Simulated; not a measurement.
# Sn: single points about a listed cell, part 2 of 2

Aim: see how energy, forces, stress and gap of Sn answer to random distortions, further strains and shifts, swapped elements, distortions that keep the symmetry. Nothing is relaxed unless a step says so.

DFT PBE, scalar-relativistic, plane waves, PAW. The steps go on from the part before.

## 7. A change within a subgroup

What differs from the listed cell: strain xx, yy, zz, yz, xz, xy = -2.5, +3.1, +3.9, -0.6, -0.7, -1.0 %.

Contents of input.yaml:

```yaml
crystal:
  lattice:
    - [-1.7187582682, 1.8355712329, 2.4314032955]
    - [1.6856473455, -1.8629766012, 2.4277649141]
    - [1.6818979125, 1.8271336515, -2.4522127064]
  atoms:
    - { symbol: Sn, position: [0.0, 0.0, 0.0] }
basis:
  ecutwfc: 420
kpoints:
  mp_grid: { grid: [12, 14, 14] }
hamiltonian:
  xc: pbe
scf:
  occupations: { method: gaussian, width: 0.1 }
output:
  forces: true
  stress: true
  eigenvalues: true
```

The log of the run, shortened:

```text
Warning: RAYON_NUM_THREADS=1 ignored (pool sized by the plan → 1); use --threads N
[...]
Pseudopotentials: kind: paw
Pseudopotential: Sn, paw, valence charge 14, recommended cutoff 420 eV (normal), Sn.paw
Functional definition: PBE
[...]
Crystal: 1 atoms, lattice volume = 29.962 Å³
Basis set: ecut = 420 eV, 577 PW (Γ), exchange–correlation on 48×48×48 points (8 copies of the dense FFT grid, shifted against one another)
Bands: 11, of which v1, the nominal top of the filled ones, is band 7 counted from 1 (6 counted from 0)
Symmetry: 2 space group operations
Space group: P-1 (ITA 2), of the structure as read, at distance tolerance 3.1e-5 Å
k-points: 1180 of 2352
[...]
SCF iter   1: F=—  HF=-6024.128380 eV  |F-HF|=—  |Δ(HF+E_count)|=         —  Δρ=8.55e-4  dr2=2.21e-4  ethr=1.77e-3  ⟨swp⟩=5.0  Hψ=75694  notcnv=0
[...]
SCF iter   6: F=-6024.127921 eV  HF=-6024.127921 eV  |F-HF|=1.27e-11  |Δ(HF+E_count)|=   2.83e-9  Δρ=3.89e-7  dr2=5.22e-11  ethr=2.35e-11  ⟨swp⟩=2.5  Hψ=44171  notcnv=0
[...]
SCF converged after 6 iterations
Free energy (F): -6024.127921 eV
[...]
E sigma→0 (E₀):  -6024.126503 eV
Entropy (-TS):   -0.002837 eV (-2.837 meV/atom)
Fermi energy:    9.562087 eV
[...]
--- Forces (eV/Å), atoms counted from 1 ---
  atom   1  Sn     0.00000000     0.00000000     0.00000000
[...]
--- Stress (GPa, compression-positive) ---
       -1.432891      -0.202058      -0.059599
       -0.202058      -3.346623       0.345613
       -0.059599       0.345613      -2.647781
  P = ⅓ Tr σ = -2.4758 GPa (-24.758 kbar)
--- Band table (eV; the first three rows and the last of 1180) ---
  k-point 0: bands = ["-12.0237", "-12.0088", "-11.9831", "-11.9503", "-11.9353", "-0.9429", "15.6283", "16.2292", "17.3092", "19.7280", "20.3317"]
[...]
```

Wall time 13 s (1 thread of an x86-64 CPU, shared host); peak memory 0.64 GiB.

## 8. A change within the space group

What differs from the listed cell: strain xx, yy, zz, yz, xz, xy = +2.2, +3.0, -0.4, +0.0, +0.0, +0.0 %.

Contents of input.yaml:

```yaml
crystal:
  lattice:
    - [-1.7639358347, 1.8288311655, 2.3286144973]
    - [1.7639358347, -1.8288311655, 2.3286144973]
    - [1.7639358347, 1.8288311655, -2.3286144973]
  atoms:
    - { symbol: Sn, position: [0.0, 0.0, 0.0] }
basis:
  ecutwfc: 420
kpoints:
  mp_grid: { grid: [16, 16, 16] }
hamiltonian:
  xc: pbe
scf:
  occupations: { method: gaussian, width: 0.1 }
output:
  forces: true
  stress: true
  eigenvalues: true
  populations: true
```

The log of the run, shortened:

```text
Warning: RAYON_NUM_THREADS=1 ignored (pool sized by the plan → 1); use --threads N
[...]
[... 3 set-up lines as earlier in the session ...]
[...]
Crystal: 1 atoms, lattice volume = 30.048 Å³
Basis set: ecut = 420 eV, 585 PW (Γ), exchange–correlation on 48×48×48 points (8 copies of the dense FFT grid, shifted against one another)
Bands: 11, of which v1, the nominal top of the filled ones, is band 7 counted from 1 (6 counted from 0)
[... 1 set-up line as earlier in the session ...]
Space group: Immm (ITA 71), of the structure as read, at distance tolerance 3.1e-5 Å
k-points: 621 of 4096
[...]
SCF iter   1: F=—  HF=-6024.132637 eV  |F-HF|=—  |Δ(HF+E_count)|=         —  Δρ=7.89e-4  dr2=1.81e-4  ethr=1.77e-3  ⟨swp⟩=5.0  Hψ=39884  notcnv=0
[...]
SCF iter   6: F=-6024.132174 eV  HF=-6024.132174 eV  |F-HF|=1.85e-10  |Δ(HF+E_count)|=   3.66e-9  Δρ=6.40e-7  dr2=1.80e-10  ethr=1.18e-11  ⟨swp⟩=2.6  Hψ=23473  notcnv=0
[...]
SCF converged after 6 iterations
Free energy (F): -6024.132174 eV
[...]
E sigma→0 (E₀):  -6024.130971 eV
Entropy (-TS):   -0.002406 eV (-2.406 meV/atom)
Fermi energy:    9.483348 eV
[...]
--- Forces (eV/Å), atoms counted from 1 ---
  atom   1  Sn    -0.00000000     0.00000000    -0.00000000
[...]
--- Stress (GPa, compression-positive) ---
       -2.538885      -0.000000      -0.000000
       -0.000000      -3.329251       0.000000
       -0.000000       0.000000      -2.694679
  P = ⅓ Tr σ = -2.8543 GPa (-28.543 kbar)
--- Band table (eV; the first three rows and the last of 621) ---
  k-point 0: bands = ["-12.0620", "-12.0471", "-12.0216", "-12.0122", "-11.9667", "-0.9541", "16.1408", "16.2707", "16.7606", "20.0980", "20.2472"]
[...]
--- Löwdin populations: 1 site ---
  site symbol       q [e]
     0     Sn     13.9657
  spilling = 0.002453 (of n_electrons = 14.000000)
```

Run time: 8.7 s. Hardware: 1 thread of an x86-64 CPU, shared host; peak memory 0.48 GiB.

By site:

```tsv
atom	Löwdin electrons
Sn1	13.97
```

## 9. A random distortion, cell strained

Against the listed cell: strain xx, yy, zz, yz, xz, xy = +3.5, +2.2, +4.0, +0.4, -0.3, -0.2 %.

Contents of input.yaml:

```yaml
crystal:
  lattice:
    - [-1.7959978994, 1.8272631924, 2.44415387]
    - [1.7825758163, -1.8088370574, 2.4202522258]
    - [1.7906002365, 1.8035883789, -2.4301625596]
  atoms:
    - { symbol: Sn, position: [0.0, 0.0, 0.0] }
basis:
  ecutwfc: 420
kpoints:
  mp_grid: { grid: [12, 12, 14] }
hamiltonian:
  xc: pbe
scf:
  occupations: { method: gaussian, width: 0.1 }
output:
  forces: true
  stress: true
  eigenvalues: true
  populations: true
```

The log of the run, shortened:

```text
Warning: RAYON_NUM_THREADS=1 ignored (pool sized by the plan → 1); use --threads N
[...]
[... 3 set-up lines as earlier in the session ...]
[...]
Crystal: 1 atoms, lattice volume = 31.554 Å³
Basis set: ecut = 420 eV, 613 PW (Γ), exchange–correlation on 48×48×48 points (8 copies of the dense FFT grid, shifted against one another)
Bands: 11, of which v1, the nominal top of the filled ones, is band 7 counted from 1 (6 counted from 0)
[... 1 set-up line as earlier in the session ...]
Space group: P-1 (ITA 2), of the structure as read, at distance tolerance 3.2e-5 Å
k-points: 1012 of 2016
[...]
SCF iter   1: F=—  HF=-6024.095069 eV  |F-HF|=—  |Δ(HF+E_count)|=         —  Δρ=8.56e-4  dr2=2.50e-4  ethr=1.77e-3  ⟨swp⟩=5.0  Hψ=64591  notcnv=0
[...]
SCF iter   6: F=-6024.094641 eV  HF=-6024.094641 eV  |F-HF|=4.77e-10  |Δ(HF+E_count)|=   5.51e-9  Δρ=9.55e-7  dr2=4.04e-10  ethr=1.38e-11  ⟨swp⟩=2.5  Hψ=38143  notcnv=0
[...]
SCF converged after 6 iterations
Free energy (F): -6024.094641 eV
[...]
E sigma→0 (E₀):  -6024.092819 eV
Entropy (-TS):   -0.003645 eV (-3.645 meV/atom)
Fermi energy:    8.857794 eV
[...]
--- Forces (eV/Å), atoms counted from 1 ---
  atom   1  Sn     0.00000000     0.00000000     0.00000000
[...]
--- Stress (GPa, compression-positive) ---
       -4.156075      -0.130465       0.077301
       -0.130465      -4.253960       0.065714
        0.077301       0.065714      -4.297952
  P = ⅓ Tr σ = -4.2360 GPa (-42.360 kbar)
--- Band table (eV; the first three rows and the last of 1012) ---
  k-point 0: bands = ["-12.6861", "-12.6796", "-12.6666", "-12.6428", "-12.6202", "-1.2854", "15.2052", "15.3726", "15.5473", "19.2831", "19.5290"]
[...]
--- Löwdin populations: 1 site ---
  site symbol       q [e]
     0     Sn     13.9683
  spilling = 0.002261 (of n_electrons = 14.000000)
```

Wall time 14 s (1 thread of an x86-64 CPU, shared host); peak memory 0.62 GiB.

By site:

```tsv
atom	Löwdin electrons
Sn1	13.97
```

## 10. A distortion of lower symmetry

What differs from the listed cell: strain xx, yy, zz, yz, xz, xy = +5.5, -3.8, -3.1, +1.8, +0.0, +0.0 %.

Contents of input.yaml:

```yaml
crystal:
  lattice:
    - [-1.821895749, 1.7487451359, 2.2965539506]
    - [1.821895749, -1.6663419639, 2.2339836744]
    - [1.821895749, 1.6663419639, -2.2339836744]
  atoms:
    - { symbol: Sn, position: [0.0, 0.0, 0.0] }
basis:
  ecutwfc: 420
kpoints:
  mp_grid: { grid: [14, 14, 14] }
hamiltonian:
  xc: pbe
scf:
  occupations: { method: gaussian, width: 0.1 }
output:
  forces: true
  stress: true
  eigenvalues: true
```

The log of the run, shortened:

```text
Warning: RAYON_NUM_THREADS=1 ignored (pool sized by the plan → 1); use --threads N
[...]
[... 3 set-up lines as earlier in the session ...]
[...]
Crystal: 1 atoms, lattice volume = 28.179 Å³
Basis set: ecut = 420 eV, 553 PW (Γ), exchange–correlation on 48×48×48 points (8 copies of the dense FFT grid, shifted against one another)
Bands: 11, of which v1, the nominal top of the filled ones, is band 7 counted from 1 (6 counted from 0)
[... 2 set-up lines as earlier in the session ...]
k-points: 744 of 2744
[...]
SCF iter   1: F=—  HF=-6024.146423 eV  |F-HF|=—  |Δ(HF+E_count)|=         —  Δρ=8.97e-4  dr2=2.33e-4  ethr=1.77e-3  ⟨swp⟩=5.0  Hψ=48112  notcnv=0
[...]
SCF iter   6: F=-6024.145967 eV  HF=-6024.145967 eV  |F-HF|=1.21e-10  |Δ(HF+E_count)|=  8.99e-10  Δρ=6.19e-7  dr2=1.03e-10  ethr=2.46e-11  ⟨swp⟩=2.5  Hψ=27681  notcnv=0
[...]
SCF converged after 6 iterations
Free energy (F): -6024.145967 eV
[...]
E sigma→0 (E₀):  -6024.144193 eV
Entropy (-TS):   -0.003549 eV (-3.549 meV/atom)
Fermi energy:    10.436510 eV
[...]
--- Forces (eV/Å), atoms counted from 1 ---
  atom   1  Sn     0.00000000     0.00000000     0.00000000
[...]
--- Stress (GPa, compression-positive) ---
       -0.693154      -0.000000      -0.000000
       -0.000000       0.634251      -0.662011
       -0.000000      -0.662010      -0.239203
  P = ⅓ Tr σ = -0.0994 GPa (-0.994 kbar)
--- Band table (eV; the first three rows and the last of 744) ---
  k-point 0: bands = ["-11.2000", "-11.1700", "-11.1363", "-11.1259", "-11.0679", "-0.5004", "17.2884", "17.4479", "18.4849", "21.1932", "21.3498"]
[...]
```

It took 7.9 s on 1 thread of an x86-64 CPU, shared host; peak memory 0.53 GiB.

## 11. All points side by side

This closing draws on all 2 parts.

| step | case | energy (meV/atom) | pressure (GPa) | largest force (eV/Å) | gap on the mesh (eV) |
| --- | --- | --- | --- | --- | --- |
| 2 | a change within the space group | +0.0 | -4.0 | 0.00 | 0.00 |
| 3 | a distortion that keeps the symmetry | +28.9 | -4.8 | 0.00 | 0.00 |
| 4 | a distortion of lower symmetry | -12.7 | 2.1 | 0.00 | 0.00 |
| 6 | one element swapped: Sn → Si | n/a | -13.5 | 0.00 | 0.00 |
| 7 | a change within a subgroup | -23.0* | -2.5 | 0.00 | 0.00 |
| 8 | a change within the space group | -27.4 | -2.9 | 0.00 | 0.00 |
| 9 | a random distortion, cell strained | +10.7* | -4.2 | 0.00 | 0.00 |
| 10 | a distortion of lower symmetry | -40.6* | -0.1 | 0.00 | 0.00 |

Energies are counted from step 2, with the smearing taken to zero; a star marks another k mesh, which can shift energies by itself, so starred rows don't rank against the others. Other atoms or functionals have another zero of energy (n/a). A gap of 0.00 means none on the mesh at this level.

What this shows: With one atom in the cell, moving it shifts the whole crystal, so no force arises from that. The distorted cells of the listed formula and level show no gap on the mesh.
